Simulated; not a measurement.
**InH₂+ (singlet): correlated methods under varied settings at angle H2–In1–H3 = 123.4°**

What do other methods and options give for InH₂+ (singlet) at this geometry, and how long do they take?

Method: the settings change from run to run; program: unnamed code, Gaussian basis.

18 further runs of the same task are left out: 6 for a known fault of the program, 9 that didn't finish, 3 set aside as unsound or not needed.

### Step 1. The geometry

The geometry derives from a PBE0/def2-TZVP stationary point (not a proven minimum). One angle is set to the value named; bond lengths are kept. No spin-orbit coupling is included. Elements past krypton take def2 core potentials.

3 atoms, charge 1, spin multiplicity 1.

Atoms are counted from 1 here; the program's logs count them from 0.

Bond lengths: In1–H2 1.665 Å, In1–H3 1.665 Å. Angles: H2–In1–H3 123.4°.

As a file:

```xyz
3
H2In
In   -0.0136    0.0000    0.0000
H     0.7759    0.0000   -1.4663
H     0.7759    0.0000    1.4663
```

### Step 2. HF/def2-SVPD

Input file in.yaml:

```yaml
crystal:
  periodic: [false, false, false]
  atoms:
    - {symbol: In, position_ang: [-0.013623, 0.000000, 0.000000]}
    - {symbol: H, position_ang: [0.775923, 0.000000, -1.466347]}
    - {symbol: H, position_ang: [0.775923, 0.000000, 1.466347]}
basis:
  gaussian: {orbitals: def2-SVPD, fitting: {mean_field: def2-universal-jkfit}}
total_charge: 1
magnetization: {spin_polarized: false}
hamiltonian: {xc: hf}
output: {forces: true, orbitals: {seedname: orbitals}}
```

Launch:

```sh
$ dft run in.yaml --threads 1 --pin off --events-out ev --progress --plain --max-ram 2393MiB
```

The log of the run:

```text
Functional definition: HF
  name "HF"
  cite "Fock, Z. Phys. 61, 126 (1930) doi:10.1007/BF01340294"
  parent pbe
  exchange = exact_x
  correlation = 0
254 factors; integrals over basis functions are off by at most 3.6e-1 eV
mean field evaluation 1: about -5171.2781 eV, gradient 8.6e0 eV
mean field evaluation 2: about -5171.6231 eV, gradient 1.9e0 eV
mean field evaluation 4: about -5171.6469 eV, gradient 9.2e-2 eV
mean field -5171.64690700 eV, -190.0545183642 hartree, gradient 4.3e-5 eV, S^2 0.000000; 0 other end points of the search recorded, 0 dependent functions left out
the calculation of the forces begins
reference -5171.64690700 eV, -190.0545183642 hartree; 11, 11 occupied and 37, 37 virtual orbitals, 254 factors
Total energy: -5171.64690700 eV, -190.0545183642 hartree
Atom 0 at    -0.013623     0.000000     0.000000 Å, force     1.447011     0.000000     0.000000 eV/Å
Atom 1 at     0.775923     0.000000    -1.466347 Å, force    -0.723505    -0.000000    -1.092599 eV/Å
Atom 2 at     0.775923     0.000000     1.466347 Å, force    -0.723505    -0.000000     1.092599 eV/Å
Dipole moment:    -0.399377    -0.000000    -0.000000 e Å
```

Wall time 0.12 s (1 thread of AMD EPYC 9R45, shared host).

### Step 3. MP2 on RHF/def2-TZVPP

Input file in.yaml:

```yaml
crystal:
  periodic: [false, false, false]
  atoms:
    - {symbol: In, position_ang: [-0.013623, 0.000000, 0.000000]}
    - {symbol: H, position_ang: [0.775923, 0.000000, -1.466347]}
    - {symbol: H, position_ang: [0.775923, 0.000000, 1.466347]}
basis:
  gaussian: {orbitals: def2-TZVPP}
total_charge: 1
magnetization: {spin_polarized: false}
correlation: {method: mp2, electrons: outside_noble_gas}
output: {forces: true}
```

Launched as before.

The log of the run:

```text
Functional definition: HF
  name "HF"
  cite "Fock, Z. Phys. 61, 126 (1930) doi:10.1007/BF01340294"
  parent pbe
  exchange = exact_x
  correlation = 0
639 factors; integrals over basis functions are off by at most 3.7e-4 eV
mean field evaluation 1: about -5171.3134 eV, gradient 1.5e1 eV
mean field evaluation 2: about -5171.3121 eV, gradient 1.5e1 eV
mean field evaluation 4: about -5171.8672 eV, gradient 1.2e0 eV
mean field evaluation 8: about -5171.8747 eV, gradient 3.8e-4 eV
mean field -5171.87472084 eV, -190.0628903684 hartree, gradient 2.2e-6 eV, S^2 0.000000; 0 other end points of the search recorded, 0 dependent functions left out
9 core orbitals not correlated: weight in the atoms' cores, before any rotation towards them, 0.996 or more for the frozen orbitals, at most 0.003 for the correlated occupied ones
reference -5171.87472084 eV, -190.0628903684 hartree; 2, 2 occupied and 67, 67 virtual orbitals, 639 factors
second order -1.55112050 eV of doubles, -0.00000000 eV of singles
the calculation of the forces begins
Total energy: -5173.42584135 eV, -190.1198929956 hartree
Atom 0 at    -0.013623     0.000000     0.000000 Å, force     1.170836     0.000000     0.000000 eV/Å
Atom 1 at     0.775923     0.000000    -1.466347 Å, force    -0.585418    -0.000000    -1.130309 eV/Å
Atom 2 at     0.775923     0.000000     1.466347 Å, force    -0.585418     0.000000     1.130309 eV/Å
Dipole moment:    -0.365918     0.000000     0.000000 e Å
```

It took 0.6 s on 1 thread of AMD EPYC 9R45, shared host.

### Step 4. CCSD(T) on UHF/def2-TZVP

Input file in.yaml:

```yaml
crystal:
  periodic: [false, false, false]
  atoms:
    - {symbol: In, position_ang: [-0.013623, 0.000000, 0.000000]}
    - {symbol: H, position_ang: [0.775923, 0.000000, -1.466347]}
    - {symbol: H, position_ang: [0.775923, 0.000000, 1.466347]}
basis:
  gaussian: {orbitals: def2-TZVP}
total_charge: 1
magnetization: {spin_polarized: true, initial_magnetization: 0}
correlation: {method: ccsd_t, electrons: outside_noble_gas}
accuracy: high
```

Launched as before.

The log of the run:

```text
Functional definition: HF
  name "HF"
  cite "Fock, Z. Phys. 61, 126 (1930) doi:10.1007/BF01340294"
  parent pbe
  exchange = exact_x
  correlation = 0
1168 factors; integrals over basis functions are off by at most 2.5e-9 eV
mean field evaluation 1: about -5171.3069 eV, gradient 1.1e1 eV
mean field evaluation 2: about -5171.3080 eV, gradient 1.1e1 eV
mean field evaluation 4: about -5171.8602 eV, gradient 8.3e-1 eV
mean field evaluation 8: about -5171.8675 eV, gradient 3.0e-4 eV
mean field evaluation 16: about -5171.8666 eV, gradient 1.3e-1 eV
mean field -5171.86750484 eV, -190.0626251850 hartree, gradient 6.5e-9 eV, S^2 0.000000; 2 other end points of the search recorded, 0 dependent functions left out
9 core orbitals not correlated: weight in the atoms' cores, before any rotation towards them, 0.996 or more for the frozen orbitals, at most 0.003 for the correlated occupied ones
reference -5171.86750484 eV, -190.0626251850 hartree; 2, 2 occupied and 51, 51 virtual orbitals, 1168 factors
second order -1.43898799 eV of doubles, -0.00000000 eV of singles
cycle   1  -1.73907473 eV  change   -3.0e-1 eV  update   5.0e-2
cycle   2  -1.89561824 eV  change   -1.6e-1 eV  update   2.2e-2
cycle   3  -1.90247989 eV  change   -6.9e-3 eV  update   6.5e-3
cycle   4  -1.90363591 eV  change   -1.2e-3 eV  update   2.2e-3
cycle   5  -1.90351640 eV  change    1.2e-4 eV  update   6.9e-4
cycle   6  -1.90347615 eV  change    4.0e-5 eV  update   1.6e-4
cycle   7  -1.90354498 eV  change   -6.9e-5 eV  update   4.4e-5
cycle   8  -1.90355476 eV  change   -9.8e-6 eV  update   1.1e-5
cycle   9  -1.90355053 eV  change    4.2e-6 eV  update   2.7e-6
cycle  10  -1.90355176 eV  change   -1.2e-6 eV  update   6.2e-7
cycle  11  -1.90355166 eV  change    9.6e-8 eV  update   1.5e-7
cycle  12  -1.90355174 eV  change   -8.2e-8 eV  update   5.3e-8
cycle  13  -1.90355172 eV  change    2.9e-8 eV  update   2.9e-8
cycle  14  -1.90355170 eV  change    1.0e-8 eV  update   1.5e-8
cycle  15  -1.90355175 eV  change   -4.5e-8 eV  update   8.7e-8
cycle  16  -1.90355179 eV  change   -3.5e-8 eV  update   2.8e-8
cycle  17  -1.90355180 eV  change   -1.3e-8 eV  update   9.0e-9
cycle  18  -1.90355180 eV  change    1.5e-9 eV  update   2.2e-9
cycle  19  -1.90355180 eV  change   7.8e-10 eV  update  6.0e-10
cycle  20  -1.90355180 eV  change   2.5e-11 eV  update  1.7e-10
perturbative correction -0.02138045 eV, -0.0007857169 hartree
Total energy: -5173.79243708 eV, -190.1333651401 hartree
```

Wall time 1.6 s (1 thread of AMD EPYC 9R45, shared host); peak memory 0.3 GiB.

From the report: ⟨S²⟩ of the determinant 0.000 (pure singlet: 0.00); correlation -1.9249 eV; T1 0.015; largest double amplitude 0.06.

### Step 5. CCSD on UHF/def2-TZVP

Changes to in.yaml since step 4:

```diff
@@ -10,3 +10,3 @@
 magnetization: {spin_polarized: true, initial_magnetization: 0}
-correlation: {method: ccsd_t, electrons: outside_noble_gas}
-accuracy: high
+correlation: {method: ccsd, electrons: outside_noble_gas}
+output: {forces: true}
```

Launched as before.

The log of the run:

```text
Functional definition: HF
  name "HF"
  cite "Fock, Z. Phys. 61, 126 (1930) doi:10.1007/BF01340294"
  parent pbe
  exchange = exact_x
  correlation = 0
591 factors; integrals over basis functions are off by at most 5.3e-4 eV
mean field evaluation 1: about -5171.3085 eV, gradient 1.1e1 eV
mean field evaluation 2: about -5171.3083 eV, gradient 1.1e1 eV
mean field evaluation 4: about -5171.8598 eV, gradient 8.3e-1 eV
mean field evaluation 8: about -5171.8675 eV, gradient 2.6e-4 eV
mean field evaluation 16: about -5170.4210 eV, gradient 7.2e0 eV
mean field -5171.86749778 eV, -190.0626249257 hartree, gradient 1.1e-6 eV, S^2 0.000000; 2 other end points of the search recorded, 0 dependent functions left out
9 core orbitals not correlated: weight in the atoms' cores, before any rotation towards them, 0.996 or more for the frozen orbitals, at most 0.003 for the correlated occupied ones
reference -5171.86749778 eV, -190.0626249257 hartree; 2, 2 occupied and 51, 51 virtual orbitals, 591 factors
second order -1.43897446 eV of doubles, -0.00000000 eV of singles
cycle   1  -1.73907229 eV  change   -3.0e-1 eV  update   5.0e-2
cycle   2  -1.89561626 eV  change   -1.6e-1 eV  update   2.2e-2
cycle   3  -1.90247833 eV  change   -6.9e-3 eV  update   6.5e-3
cycle   4  -1.90363428 eV  change   -1.2e-3 eV  update   2.2e-3
cycle   5  -1.90351482 eV  change    1.2e-4 eV  update   6.9e-4
cycle   6  -1.90347464 eV  change    4.0e-5 eV  update   1.6e-4
cycle   7  -1.90354328 eV  change   -6.9e-5 eV  update   4.4e-5
cycle   8  -1.90355306 eV  change   -9.8e-6 eV  update   1.1e-5
cycle   9  -1.90354887 eV  change    4.2e-6 eV  update   2.7e-6
cycle  10  -1.90355010 eV  change   -1.2e-6 eV  update   6.1e-7
cycle  11  -1.90355002 eV  change    8.8e-8 eV  update   1.6e-7
the calculation of the forces begins
Total energy: -5173.77104779 eV, -190.1325790985 hartree
Atom 0 at    -0.013623     0.000000     0.000000 Å, force     0.922673     0.000000     0.000000 eV/Å
Atom 1 at     0.775923     0.000000    -1.466347 Å, force    -0.461336     0.000000    -1.267335 eV/Å
Atom 2 at     0.775923     0.000000     1.466347 Å, force    -0.461336    -0.000000     1.267335 eV/Å
Dipole moment:    -0.332321     0.000000    -0.000000 e Å
```

Wall time 1.8 s (1 thread of AMD EPYC 9R45, shared host).

From the report: ⟨S²⟩ of the determinant 0.000 (pure singlet: 0.00); correlation -1.9036 eV; T1 0.015; largest double amplitude 0.06.

### Step 6. CCSD on RHF/def2-TZVPP

Input file in.yaml:

```yaml
crystal:
  periodic: [false, false, false]
  atoms:
    - {symbol: In, position_ang: [-0.013623, 0.000000, 0.000000]}
    - {symbol: H, position_ang: [0.775923, 0.000000, -1.466347]}
    - {symbol: H, position_ang: [0.775923, 0.000000, 1.466347]}
basis:
  gaussian: {orbitals: def2-TZVPP}
total_charge: 1
magnetization: {spin_polarized: false}
correlation: {method: ccsd, electrons: valence}
scf: {lower_state_search: off}
output: {forces: true}
```

Launched as before.

The log of the run:

```text
Functional definition: HF
  name "HF"
  cite "Fock, Z. Phys. 61, 126 (1930) doi:10.1007/BF01340294"
  parent pbe
  exchange = exact_x
  correlation = 0
these checks for a lower state are left out or cut short: starts, cluster_reference, orbital_swaps, neighbouring_geometries, increment
639 factors; integrals over basis functions are off by at most 3.7e-4 eV
mean field evaluation 1: about -5171.3134 eV, gradient 1.5e1 eV
mean field evaluation 2: about -5171.3121 eV, gradient 1.5e1 eV
mean field evaluation 4: about -5171.8672 eV, gradient 1.2e0 eV
mean field evaluation 8: about -5171.8747 eV, gradient 3.8e-4 eV
mean field -5171.87472084 eV, -190.0628903684 hartree, gradient 2.2e-6 eV, S^2 0.000000; 0 other end points of the search recorded, 0 dependent functions left out
4 core orbitals not correlated: weight in the atoms' cores, before any rotation towards them, 1.000 or more for the frozen orbitals, at most 0.000 for the correlated occupied ones
reference -5171.87472084 eV, -190.0628903684 hartree; 7, 7 occupied and 67, 67 virtual orbitals, 639 factors
second order -7.24493352 eV of doubles, -0.00000000 eV of singles
cycle   1  -7.22090757 eV  change    2.4e-2 eV  update   7.5e-2
cycle   2  -7.46045432 eV  change   -2.4e-1 eV  update   2.7e-2
cycle   3  -7.50269640 eV  change   -4.2e-2 eV  update   1.4e-2
cycle   4  -7.49880873 eV  change    3.9e-3 eV  update   4.3e-3
cycle   5  -7.49984287 eV  change   -1.0e-3 eV  update   1.3e-3
cycle   6  -7.50001491 eV  change   -1.7e-4 eV  update   3.6e-4
cycle   7  -7.50001934 eV  change   -4.4e-6 eV  update   8.9e-5
cycle   8  -7.50006214 eV  change   -4.3e-5 eV  update   2.5e-5
cycle   9  -7.50006387 eV  change   -1.7e-6 eV  update   6.0e-6
the calculation of the forces begins
Total energy: -5179.37478471 eV, -190.3385126318 hartree
Atom 0 at    -0.013623     0.000000     0.000000 Å, force     1.366091    -0.000000    -0.000000 eV/Å
Atom 1 at     0.775923     0.000000    -1.466347 Å, force    -0.683046     0.000000    -0.955759 eV/Å
Atom 2 at     0.775923     0.000000     1.466347 Å, force    -0.683046    -0.000000     0.955759 eV/Å
Dipole moment:    -0.279869     0.000000     0.000000 e Å
Checks for a lower state left out: starts, cluster_reference, orbital_swaps, neighbouring_geometries, increment
```

Run time: 2.6 s. Hardware: 1 thread of AMD EPYC 9R45, shared host; peak memory 0.25 GiB.

From the report: correlation -7.5001 eV; T1 0.018; largest double amplitude 0.06.

(Part 1 of 2 ends here.)
